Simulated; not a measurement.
**Ionising arsenic step by step, As to As¹²⁺**

Aim: the successive ionisation energies of arsenic, each ion in the ground configuration that NIST lists, set against the tabulated values. Each value is a difference of total energies (Δ-SCF).

Method: Dirac Kohn-Sham, LDA (Slater exchange, Perdew-Wang correlation), spin-unpolarised, spherical densities, finite nucleus; open shells fill j = l - 1/2 first. Code: a radial shooting solver on a logarithmic mesh, Libxc functionals.

## Step 1: The system

- element: arsenic (Z = 33)
- charges: 0 to 12
- first configuration: [Ar] 3d10 4s2 4p3
- last configuration: [Ar] 3d3

## Step 2: As, [Ar] 3d10 4s2 4p3

The run's settings:

```text
Z 33
configuration [Ar] 3d10 4s2 4p3
relativity Dirac
functional lda,pw
spin unpolarised
j_filling energy
nucleus finite rms 4.0968 fm
c 137.035999084
```

## Step 3: As⁺, [Ar] 3d10 4s2 4p2

Settings, as their differences from step 2:

```diff
@@ -1,3 +1,3 @@
 Z 33
-configuration [Ar] 3d10 4s2 4p3
+configuration [Ar] 3d10 4s2 4p2
 relativity Dirac
```

## Step 4: As²⁺, [Ar] 3d10 4s2 4p1

Settings, as their differences from step 3:

```diff
@@ -1,3 +1,3 @@
 Z 33
-configuration [Ar] 3d10 4s2 4p2
+configuration [Ar] 3d10 4s2 4p1
 relativity Dirac
```

## Step 5: As³⁺, [Ar] 3d10 4s2

Settings, as their differences from step 4:

```diff
@@ -1,3 +1,3 @@
 Z 33
-configuration [Ar] 3d10 4s2 4p1
+configuration [Ar] 3d10 4s2 4p0 5s0
 relativity Dirac
```

## Step 6: As⁴⁺, [Ar] 3d10 4s1

Settings, as their differences from step 5:

```diff
@@ -1,3 +1,3 @@
 Z 33
-configuration [Ar] 3d10 4s2 4p0 5s0
+configuration [Ar] 3d10 4s1 4p0 5s0
 relativity Dirac
```

## Step 7: As⁵⁺, [Ar] 3d10

Settings, as their differences from step 6:

```diff
@@ -1,3 +1,3 @@
 Z 33
-configuration [Ar] 3d10 4s1 4p0 5s0
+configuration [Ar] 3d10 4s0 4p0
 relativity Dirac
```

## Step 8: As⁶⁺, [Ar] 3d9

Settings, as their differences from step 7:

```diff
@@ -1,3 +1,3 @@
 Z 33
-configuration [Ar] 3d10 4s0 4p0
+configuration [Ar] 3d9
 relativity Dirac
```

## Step 9: As⁷⁺, [Ar] 3d8

Settings, as their differences from step 8:

```diff
@@ -1,3 +1,3 @@
 Z 33
-configuration [Ar] 3d9
+configuration [Ar] 3d8 4s0 4p0
 relativity Dirac
```

## Step 10: As⁸⁺, [Ar] 3d7

Settings, as their differences from step 9:

```diff
@@ -1,3 +1,3 @@
 Z 33
-configuration [Ar] 3d8 4s0 4p0
+configuration [Ar] 3d7
 relativity Dirac
```

## Step 11: As⁹⁺, [Ar] 3d6

Settings, as their differences from step 10:

```diff
@@ -1,3 +1,3 @@
 Z 33
-configuration [Ar] 3d7
+configuration [Ar] 3d6 4s0 4p0
 relativity Dirac
```

## Step 12: As¹⁰⁺, [Ar] 3d5

Settings, as their differences from step 11:

```diff
@@ -1,3 +1,3 @@
 Z 33
-configuration [Ar] 3d6 4s0 4p0
+configuration [Ar] 3d5
 relativity Dirac
```

## Step 13: As¹¹⁺, [Ar] 3d4

Settings, as their differences from step 12:

```diff
@@ -1,3 +1,3 @@
 Z 33
-configuration [Ar] 3d5
+configuration [Ar] 3d4
 relativity Dirac
```

## Step 14: As¹²⁺, [Ar] 3d3

Settings, as their differences from step 13:

```diff
@@ -1,3 +1,3 @@
 Z 33
-configuration [Ar] 3d4
+configuration [Ar] 3d3
 relativity Dirac
```

Q: Predict the outcome of this session. Wanted: for each run, species; configuration; Δ-SCF; −ε(HOMO); NIST; error.

**Answer**, as computed:

| species | configuration | Δ-SCF (eV) | −ε(HOMO) (eV) | NIST (eV) | error (%) |
| --- | --- | --- | --- | --- | --- |
| As | [Ar] 3d10 4s2 4p3 | 9.145 | 5.189 | 9.789 (exp.) | -6.6 |
| As⁺ | [Ar] 3d10 4s2 4p2 | 18.345 | 13.682 | 18.589 (exp.) | -1.3 |
| As²⁺ | [Ar] 3d10 4s2 4p1 | 28.317 | 23.182 | 28.35 (exp.) | -0.1 |
| As³⁺ | [Ar] 3d10 4s2 | 51.111 | 44.855 | 50.2 (exp.) | +1.9 |
| As⁴⁺ | [Ar] 3d10 4s1 | 63.786 | 57.435 | 62.8 (exp.) | +1.6 |
| As⁵⁺ | [Ar] 3d10 | 121.62 | 107.25 | 121.2 (exp.) | +0.4 |
| As⁶⁺ | [Ar] 3d9 | 151.80 | 136.36 | 147 (theory) | +3.3 |
| As⁷⁺ | [Ar] 3d8 | 184.02 | 167.58 | 180 (theory) | +2.2 |
| As⁸⁺ | [Ar] 3d7 | 218.17 | 200.78 | 213 (theory) | +2.4 |
| As⁹⁺ | [Ar] 3d6 | 254.17 | 235.87 | 247 (theory) | +2.9 |
| As¹⁰⁺ | [Ar] 3d5 | 291.96 | 272.78 | 296 (theory) | -1.4 |
| As¹¹⁺ | [Ar] 3d4 | 332.64 | 312.53 | 333 (theory) | -0.1 |

Reference values: NIST Atomic Spectra Database (exp. measured, semi-emp. semi-empirical, theory a theoretical value adopted there). The steepest step, after dividing by the final charge, comes at As⁵⁺ in [Ar] 3d10, where the value goes from 63.786 to 121.62 eV. There the highest level belongs to another shell. Against the measured or semi-empirical entries the Δ-SCF values err by -0.7 % on average (signed), at worst -6.6 % (As). Minus the highest eigenvalue gives 57 to 94 % of the Δ-SCF value along the ladder. Spin polarisation and multiplet splitting are left out, so open shells lie too high by an amount that depends on their filling.

**Sources of the measured values.**

NIST Atomic Spectra Database reports: ionisation energy of As 9.78855 eV; ionisation energy of As⁺ 18.5892 eV; ionisation energy of As²⁺ 28.349 ± 0.012 eV; ionisation energy of As³⁺ 50.15 ± 0.06 eV; ionisation energy of As⁴⁺ 62.77 ± 0.06 eV; ionisation energy of As⁵⁺ 121.19 ± 0.06 eV.

Cost: 13 timed runs behind this needed 0.06 to 3.1 s of wall time each (median 0.08 s), on one thread (processor not recorded).
